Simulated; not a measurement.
# C8H18O6: single points with varied inputs, part 2 of 2

Gaussian basis; the settings change from run to run. The steps go on from the part before.

**4. PBE-QIDH/def2-SVP**

This run has unrestricted orbitals.

The input, in.yaml:

```yaml
crystal:
  periodic: [false, false, false]
  atoms:
    - {symbol: C, position_ang: [4.820331, 0.950415, -0.613240]}
    - {symbol: C, position_ang: [3.477783, 0.233134, -0.691217]}
    - {symbol: O, position_ang: [3.515939, -1.059783, -0.075632]}
    - {symbol: C, position_ang: [3.350355, -1.108625, 1.308376]}
    - {symbol: O, position_ang: [2.035173, -1.441309, 1.733958]}
    - {symbol: C, position_ang: [1.142756, -0.385880, 1.952205]}
    - {symbol: O, position_ang: [0.666664, 0.227518, 0.764186]}
    - {symbol: C, position_ang: [-0.130514, -0.630384, -0.033003]}
    - {symbol: O, position_ang: [-1.401263, -0.864506, 0.538253]}
    - {symbol: C, position_ang: [-2.267978, 0.251050, 0.459057]}
    - {symbol: O, position_ang: [-2.723217, 0.486585, -0.856558]}
    - {symbol: C, position_ang: [-3.691232, -0.458784, -1.290795]}
    - {symbol: O, position_ang: [-4.938252, -0.286559, -0.685223]}
    - {symbol: C, position_ang: [-5.593366, 0.911804, -1.066179]}
    - {symbol: H, position_ang: [5.103129, 1.181188, 0.434997]}
    - {symbol: H, position_ang: [5.625151, 0.328667, -1.054925]}
    - {symbol: H, position_ang: [4.779486, 1.912454, -1.164486]}
    - {symbol: H, position_ang: [3.208272, 0.043202, -1.751396]}
    - {symbol: H, position_ang: [2.657229, 0.846799, -0.258657]}
    - {symbol: H, position_ang: [3.984064, -1.940810, 1.678247]}
    - {symbol: H, position_ang: [3.663701, -0.151019, 1.798567]}
    - {symbol: H, position_ang: [0.295639, -0.821850, 2.523565]}
    - {symbol: H, position_ang: [1.618915, 0.440921, 2.528882]}
    - {symbol: H, position_ang: [0.350818, -1.623785, -0.140301]}
    - {symbol: H, position_ang: [-0.220820, -0.125453, -1.017410]}
    - {symbol: H, position_ang: [-1.749102, 1.181358, 0.772979]}
    - {symbol: H, position_ang: [-3.114680, 0.023549, 1.140379]}
    - {symbol: H, position_ang: [-3.367892, -1.492075, -1.041821]}
    - {symbol: H, position_ang: [-3.746752, -0.324174, -2.396675]}
    - {symbol: H, position_ang: [-4.998268, 1.813871, -0.802077]}
    - {symbol: H, position_ang: [-6.560493, 0.945566, -0.529354]}
    - {symbol: H, position_ang: [-5.791599, 0.936916, -2.164732]}
basis:
  gaussian: {orbitals: def2-SVP}
magnetization: {spin_polarized: true, initial_magnetization: 0}
hamiltonian: {xc: {name: PBE-QIDH}}
scf: {omitted_lower_state_checks: [starts]}
```

The run is started by

```
dft run in.yaml --threads 4 --pin off --events-out ev --progress --plain --max-ram 9574MiB
```

Log:

```text
Functional definition: PBE-QIDH
  name "PBE-QIDH"
  cite "Brémond, Sancho-García, Pérez-Jiménez & Adamo, J. Chem. Phys. 141, 031101 (2014) doi:10.1063/1.4890314"
  cite "Perdew, Burke & Ernzerhof, Phys. Rev. Lett. 77, 3865 (1996) doi:10.1103/PhysRevLett.77.3865"
  parameter a = 3^(-1/3)
  parameter c = 1/3
  exchange = (1 - a)*pbe_x + a*exact_x
  correlation = (1 - c)*pbe_c + c*(mp2_os + mp2_ss)
these checks for a lower state are left out or cut short: starts
2888 factors; integrals over basis functions are off by at most 1.3e-3 eV
mean field evaluation 1: about -20794.1735 eV, gradient 3.8e1 eV
mean field evaluation 2: about -20794.1912 eV, gradient 3.8e1 eV
mean field evaluation 4: about -20800.2562 eV, gradient 4.0e0 eV
mean field evaluation 8: about -20800.3243 eV, gradient 6.8e-2 eV
mean field evaluation 16: about -20800.3243 eV, gradient 4.1e-5 eV
mean field -20800.32430946 eV, -764.3978194064 hartree, gradient 5.1e-6 eV, S^2 0.000000; 0 other end points of the search recorded, 0 dependent functions left out
14 core orbitals not correlated: weight in the atoms' cores, before any rotation towards them, 1.000 or more for the frozen orbitals, at most 0.000 for the correlated occupied ones
reference -20800.32432963 eV, -764.3978201476 hartree; 43, 43 occupied and 229, 229 virtual orbitals, 2888 factors
second order -68.29619236 eV of doubles, -0.00000000 eV of singles
Total energy: -20823.08972708 eV, -765.2344330730 hartree
Checks for a lower state left out: starts
```

It took 40 s on 4 threads of AMD EPYC 7R43, shared host; peak memory 1.8 GiB.

⟨S²⟩ 0.000.

**5. PBE/6-31G***

Set apart from the defaults: charge -1, multiplicity 2, atoms shaken by 0.15 Å, D4 dispersion.

The input, in.yaml:

```yaml
crystal:
  periodic: [false, false, false]
  atoms:
    - {symbol: C, position_ang: [5.025435, 0.940063, -0.438788]}
    - {symbol: C, position_ang: [3.650789, -0.041284, -0.811476]}
    - {symbol: O, position_ang: [3.407963, -1.244496, -0.118494]}
    - {symbol: C, position_ang: [3.439885, -1.313271, 1.246321]}
    - {symbol: O, position_ang: [1.937506, -1.308714, 1.531273]}
    - {symbol: C, position_ang: [1.112760, -0.397620, 2.256913]}
    - {symbol: O, position_ang: [0.552241, 0.225979, 0.893145]}
    - {symbol: C, position_ang: [-0.144720, -0.422282, -0.110415]}
    - {symbol: O, position_ang: [-1.563857, -0.792439, 0.248106]}
    - {symbol: C, position_ang: [-2.475825, 0.326022, 0.187209]}
    - {symbol: O, position_ang: [-2.676179, 0.748988, -0.827130]}
    - {symbol: C, position_ang: [-3.830668, -0.526416, -1.495531]}
    - {symbol: O, position_ang: [-4.986578, -0.165191, -0.586611]}
    - {symbol: C, position_ang: [-5.339788, 0.871083, -1.016068]}
    - {symbol: H, position_ang: [5.240203, 1.367271, 0.444159]}
    - {symbol: H, position_ang: [5.572458, 0.302340, -1.106169]}
    - {symbol: H, position_ang: [4.986057, 2.018916, -1.011986]}
    - {symbol: H, position_ang: [3.435210, 0.196364, -1.851432]}
    - {symbol: H, position_ang: [2.914283, 0.716615, -0.108777]}
    - {symbol: H, position_ang: [4.070998, -1.950446, 1.625820]}
    - {symbol: H, position_ang: [3.577072, -0.445537, 1.929597]}
    - {symbol: H, position_ang: [0.287670, -0.812312, 2.358213]}
    - {symbol: H, position_ang: [1.687383, 0.395682, 2.487812]}
    - {symbol: H, position_ang: [-0.099692, -1.816099, -0.065403]}
    - {symbol: H, position_ang: [-0.337934, -0.158451, -1.259058]}
    - {symbol: H, position_ang: [-1.570305, 1.370441, 0.843454]}
    - {symbol: H, position_ang: [-3.090366, 0.065839, 1.090000]}
    - {symbol: H, position_ang: [-3.194379, -1.477399, -1.130420]}
    - {symbol: H, position_ang: [-3.700552, -0.189241, -2.344741]}
    - {symbol: H, position_ang: [-4.861592, 1.673715, -0.929363]}
    - {symbol: H, position_ang: [-6.681891, 0.940155, -0.576726]}
    - {symbol: H, position_ang: [-5.795553, 1.167915, -2.172949]}
basis:
  gaussian: {orbitals: "6-31G*"}
total_charge: -1
magnetization: {spin_polarized: true, initial_magnetization: 1}
hamiltonian: {xc: {name: PBE}, dispersion: d4}
```

Same command.

Log:

```text
Functional definition: PBE
  name "PBE"
  cite "Perdew, Burke & Ernzerhof, Phys. Rev. Lett. 77, 3865 (1996) doi:10.1103/PhysRevLett.77.3865"
  parent pbe
  parameter kappa = 0.804
  parameter beta = 0.06672455060314922
  exchange = pbe_x(kappa = kappa, mu = beta*pi^2/3)
  correlation = pbe_c(beta = beta)
2946 factors; their error is unknown
mean field evaluation 1: about -20811.0603 eV, gradient 5.8e1 eV
mean field evaluation 2: about -20673.3762 eV, gradient 1.5e2 eV
mean field evaluation 4: about -20823.4256 eV, gradient 2.4e1 eV
mean field evaluation 8: about -20826.0231 eV, gradient 2.8e0 eV
mean field evaluation 16: about -20825.8765 eV, gradient 1.9e-2 eV
mean field evaluation 32: about -20820.9151 eV, gradient 1.6e1 eV
mean field evaluation 64: about -20824.3246 eV, gradient 1.3e1 eV
mean field -20825.87655770 eV, -765.3368472092 hartree, gradient 6.5e-6 eV, S^2 0.756108; 5 other end points of the search recorded, 0 dependent functions left out
reference -20825.87660603 eV, -765.3368489855 hartree; 58, 57 occupied and 188, 189 virtual orbitals, 2946 factors
Total energy: -20826.69192375 eV, -765.3668113592 hartree
```

It took 37 s on 4 threads of AMD EPYC 7R43, shared host; peak memory 0.66 GiB.

⟨S²⟩ 0.756.

**6. All runs side by side**

| level | charge | multiplicity | geometry | functions | energy (eV) | time |
| --- | --- | --- | --- | --- | --- | --- |
| revPBE/def2-mTZVP | 0 | 3 | relaxed | 350 | -20865.395 | 33 s |
| B3LYP5/6-31G | 1 | 2 | scaled | 162 | -20841.305 | 2.3 min |
| PBE-QIDH/def2-SVP | 0 | 1 | relaxed | 286 | -20823.090 | 40 s |
| PBE/6-31G* | -1 | 2 | shaken | 246 | -20826.692 | 37 s |

**7. Outcome**

What follows sums up all 2 parts.

```
quantity                    value
    runs                        4
quickest  revPBE/def2-mTZVP, 33 s
 slowest    B3LYP5/6-31G, 2.3 min
```

**Reading.** The runs differ in state or geometry as well as level, so their energies can't be set against each other. B3LYP5/6-31G took 4 times as long as revPBE/def2-mTZVP. The jobs differ in tasks and options as well as level.
